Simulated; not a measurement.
# Al2O3 (R3m): cell relaxations under several functionals, by script

Aim: cell relaxations under several functionals, for Al2O3 (R3m), run from a script.

Program: an electronic-structure code through its Python package. The levels of theory stand in the script. These are calculated values, not measurements.

## 1. The structure

Symmetry: R3m, No. 160, trigonal system. Conventional cell: a = 3.002 Å, b = 3.002 Å, c = 17.300 Å, α = 90.00°, β = 90.00°, γ = 120.00°. Al (site symmetry 3m) is surrounded by 6 O at 1.96 to 1.98 Å. Around Al (site symmetry 3m) lie 5 O at 1.73 to 1.96 Å. O (site symmetry 3m) is surrounded by 3 Al at 1.73 Å. Around O (site symmetry 3m) lie 4 Al at 1.92 to 1.98 Å. O (site symmetry 3m) is surrounded by 4 Al at 1.96 Å.

No structure file is read: the coordinates are typed or built in the script.

## 2. The script

lattice_al2o3.py

```python
"""Relaxed cell of Al2O3 under several functionals."""

import dft as az
import numpy as np

def edges_and_angles(cell):
    cell = np.asarray(cell)
    a, b, c = np.linalg.norm(cell, axis=1)
    cosines = cell[1] @ cell[2] / (b * c), cell[0] @ cell[2] / (a * c), cell[0] @ cell[1] / (a * b)
    return (a, b, c, *np.degrees(np.arccos(cosines)))


def main() -> None:
    cell = (
        az.Lattice.from_parameters(3.00169, 3.00169, 17.30014, alpha=90, beta=90, gamma=120)
        .space_group(160)
        .atom("Al", (2 / 3, 1 / 3, 0.14039))
        .atom("Al", (0.0, 0.0, 0.30674))
        .atom("O", (2 / 3, 1 / 3, 0.30516))
        .atom("O", (1 / 3, 2 / 3, 0.08454))
        .atom("O", (0.0, 0.0, 0.19349))
        .primitive()
    )

    calc = (
        cell.calculation()
        .kpoints(8)
        .occupations("Fixed")
        .scf(tolerance=1e-09)
        .relax(cell=True, force_tolerance=0.02)
    )

    levels = [("pbesol", "none"), ("pbesol", "d3bj"), ("blyp", "d3bj")]
    print("level            a       b       c    alpha   beta  gamma  V/atom  steps")
    for name, dispersion in levels:
        seen = []
        run = calc.functional(name, dispersion=dispersion).session().plan()
        out = run.execute(on_event=lambda e: seen.append(e) if e["event"] == "relax_step" else None)
        cell = out.lattice.cell_ang
        label = name if dispersion == "none" else f"{name}+{dispersion}"
        print("{:13s} {:7.4f} {:7.4f} {:7.4f} {:6.2f} {:6.2f} {:6.2f}".format(label, *edges_and_angles(cell)), f"{abs(np.linalg.det(cell)) / len(out.lattice.sites):7.3f} {len(seen):5d}")


if __name__ == "__main__":
    main()
```

## 3. The input behind the calls

The package turns the script's settings into the engine's input (first run):

```yaml
crystal:
  lattice:
    a: 3.00169
    b: 3.00169
    c: 17.30014
    alpha: 90.0
    beta: 90.0
    gamma: 120.0
  space_group: 160
  atoms:
    - { symbol: Al, position: [0.6666666666666666, 0.3333333333333333, 0.14039] }
    - { symbol: Al, position: [0.0, 0.0, 0.30674] }
    - { symbol: O, position: [0.6666666666666666, 0.3333333333333333, 0.30516] }
    - { symbol: O, position: [0.3333333333333333, 0.6666666666666666, 0.08454] }
    - { symbol: O, position: [0.0, 0.0, 0.19349] }
  reduce_to_primitive: true
kpoints:
  mp_grid:
    grid: [8, 8, 8]
hamiltonian:
  xc: pbesol
  dispersion: none
scf:
  convergence:
    dr2_threshold: 1.0e-09
  occupations:
    method: fixed
relax:
  f_tol: 0.02
  cell: {}
```

## 4. The run

Run with:

```sh
$ python lattice_al2o3.py
```

Output:

```text
level            a       b       c    alpha   beta  gamma  V/atom  steps
DeckWarning: basis.ecutwfc = 420 eV, auto-derived from the records' recommended cutoffs: set by Al (normal level)
DeckWarning: relax.cell: scf.convergence.dr2_threshold = 1e-9 eV is looser than the 5e-10 eV advised for a relaxation that steers and ends on the stress (1e-10 eV for each atom of the cell: 5). What an SCF threshold leaves in a stress goes as its square root, and in the free energy as the threshold itself, and one [...]
pbesol         6.0312  6.0312  6.0312  28.96  28.96  28.96   9.096     7
pbesol+d3bj    5.9964  5.9964  5.9964  29.00  29.00  29.00   8.963     7
blyp+d3bj      6.0488  6.0488  6.0488  28.82  28.82  28.82   9.098     6
```

(Warnings from the package without file and line, shortened.)

Wall time 79 s (1 thread of Arm Neoverse V1, shared host); peak memory 0.44 GiB.

## 5. Inputs of later runs

The engine's inputs for the other runs:

Run 2, against run 1:

```diff
@@ -22 +22 @@
-  dispersion: none
+  dispersion: d3bj
```

Run 3, against run 1:

```diff
@@ -21,2 +21,2 @@
-  xc: pbesol
-  dispersion: none
+  xc: blyp
+  dispersion: d3bj
```

## 6. The engine's runs

One row for each of the 3 runs:

```csv
run,functional,dispersion,energy (eV/atom),final volume (Å³/atom),pressure (GPa),gap on the mesh (eV),SCF cycles in all,CPU time (s)
1,pbesol,none,-547.7768,9.10,0.01,4.07,41,27
2,pbesol,d3bj,-547.9597,8.96,-0.01,4.19,42,27
3,blyp,d3bj,-559.9042,9.10,0.00,4.49,37,24
```

Totals under unlike functionals or potentials can't be compared directly.

## 7. Path of the relaxation of run 1

Step by step:

```
step  E - E(step 1) (eV/cell)  largest force component (eV/Å)  pressure (GPa)  volume (Å³)
   1                   0.0000                          0.0618            2.53        45.00
   2                  -0.0017                          0.0472            1.38        45.21
   3                  -0.0016                          0.0037            0.01        45.46
   4                  -0.0016                          0.0019            0.00        45.46
   5                  -0.0042                          0.0020            0.10        45.46
   6                  -0.0041                          0.0005            0.00        45.48
   7                  -0.0043                          0.0005            0.01        45.48
```

Step 1 is the start. Steps 5, 7 each repeat the geometry before them on a plane-wave basis chosen anew, so the energy can jump there without any move.

Lengths and angles in the start's conventional setting:

|  | before | after | change |
| --- | --- | --- | --- |
| a (Å) | 3.002 | 3.016 | +0.5 % |
| b (Å) | 3.002 | 3.016 | +0.5 % |
| c (Å) | 17.300 | 17.323 | +0.1 % |
| volume (Å³/atom) | 9.00 | 9.10 | +1.1 % |
| shortest distance (Å) | 1.733 | 1.741 | +0.5 % |
| space group (0.01 Å) | R3m | R3m | same |

The run keeps the 6 symmetry operations of the start, so it could not have lowered the symmetry.

## 8. Path of the relaxation of run 3

Relaxation path:

| step | energy from step 1 (eV/cell) | largest force component (eV/Å) | pressure (GPa) | volume (Å³) |
| --- | --- | --- | --- | --- |
| 1 | 0.0000 | 0.0591 | 2.45 | 45.00 |
| 2 | -0.0012 | 0.0201 | 1.29 | 45.22 |
| 3 | -0.0007 | 0.0136 | 0.00 | 45.46 |
| 4 | -0.0038 | 0.0136 | 0.12 | 45.46 |
| 5 | -0.0036 | 0.0046 | 0.00 | 45.49 |
| 6 | -0.0037 | 0.0046 | 0.00 | 45.49 |

Step 1 is the start. Steps 4, 6 each repeat the geometry before them on a plane-wave basis chosen anew, so the energy can jump there without any move.

Lengths and angles in the start's conventional setting:

|  | before | after | change |
| --- | --- | --- | --- |
| a (Å) | 3.002 | 3.011 | +0.3 % |
| b (Å) | 3.002 | 3.011 | +0.3 % |
| c (Å) | 17.300 | 17.381 | +0.5 % |
| volume (Å³/atom) | 9.00 | 9.10 | +1.1 % |
| shortest distance (Å) | 1.733 | 1.739 | +0.3 % |
| space group (0.01 Å) | R3m | R3m | same |

The run keeps the 6 symmetry operations of the start, so it could not have lowered the symmetry.

## 9. What came out

| quantity | value |
| --- | --- |
| runs compared | 3 |
| relaxed volume | 8.96 (pbesol d3bj) to 9.10 Å³/atom (blyp d3bj) |
| gap on the mesh | 4.07 (run 1) to 4.49 eV (run 3) |

In words: From smallest to largest: PBEsol+D3BJ (8.96 Å³ an atom, -0.4 % against the start), PBEsol (9.10 Å³ an atom, +1.1 % against the start) and BLYP+D3BJ (9.10 Å³ an atom, +1.1 % against the start). The spread is 1.5 % in volume. In run 1, over 4 moves the cell grew by 1.1 % in volume, and the space group stayed R3m. In run 3, the volume grew by 1.1 % over 3 moves, and the space group stayed R3m. This cell is a computed structure, which may not be the phase found in nature.
